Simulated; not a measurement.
# Pb in [Hg] 6p2: an all-electron calculation

Wanted: eigenvalues, radial structure and energy terms of neutral lead.

The numbers are computed with a radial shooting solver on a logarithmic mesh, Libxc functionals (scalar-relativistic Kohn-Sham, AM05, spin-unpolarised, spherical densities, point nucleus), except any that are marked as measured or tabulated.

## 1. The atom as given

```
element       : lead (Z = 82)
charge        : 0
electrons     : 82
configuration : [Hg] 6p2
```

Outer shells as boxes (Hund's rule):

Pb
```
[Hg] core
6p [↑ ][↑ ][  ]
```

## 2. The calculation

The run's settings:

```text
Z 82
configuration [Hg] 6p2
relativity scalar-relativistic
functional am05,am05
spin unpolarised
nucleus point
c 137.035999084
```

**Question.** What will this run give?

As calculated:

```
                        quantity                value
                    total energy  -20871.1645 hartree
exchange-correlation share of it               1.80 %
                            −T/E               1.1304
          highest occupied level        6p, -3.463 eV
    most extended occupied level  6p, <r> = 3.36 bohr
 radius at density 0.001 e/bohr³            4.75 bohr
    maxima of the radial density                    4
         ionisation energy, NIST      7.417 (exp.) eV
```

**Reading.** 6 principal shells are occupied and 4 maxima appear in the radial density; where shells overlap, one shows as a shoulder or not at all. −T/E is 1.130: with relativity the kinetic term as defined here no longer equals −E. Minus the highest eigenvalue, 3.463 eV, is 47 % of the tabulated ionisation energy (7.417 eV); the potential of a semilocal functional falls off too fast, so its top eigenvalue is too shallow. Spin polarisation and multiplet splitting are left out. Spin-orbit splitting is averaged out at the scalar-relativistic level.

**Sources of the measured values.**

NIST reports: ionisation energy of Pb 7.41668 eV.

Time and hardware: the run behind this needed 0.2 s (wall time) on one thread (processor not recorded).
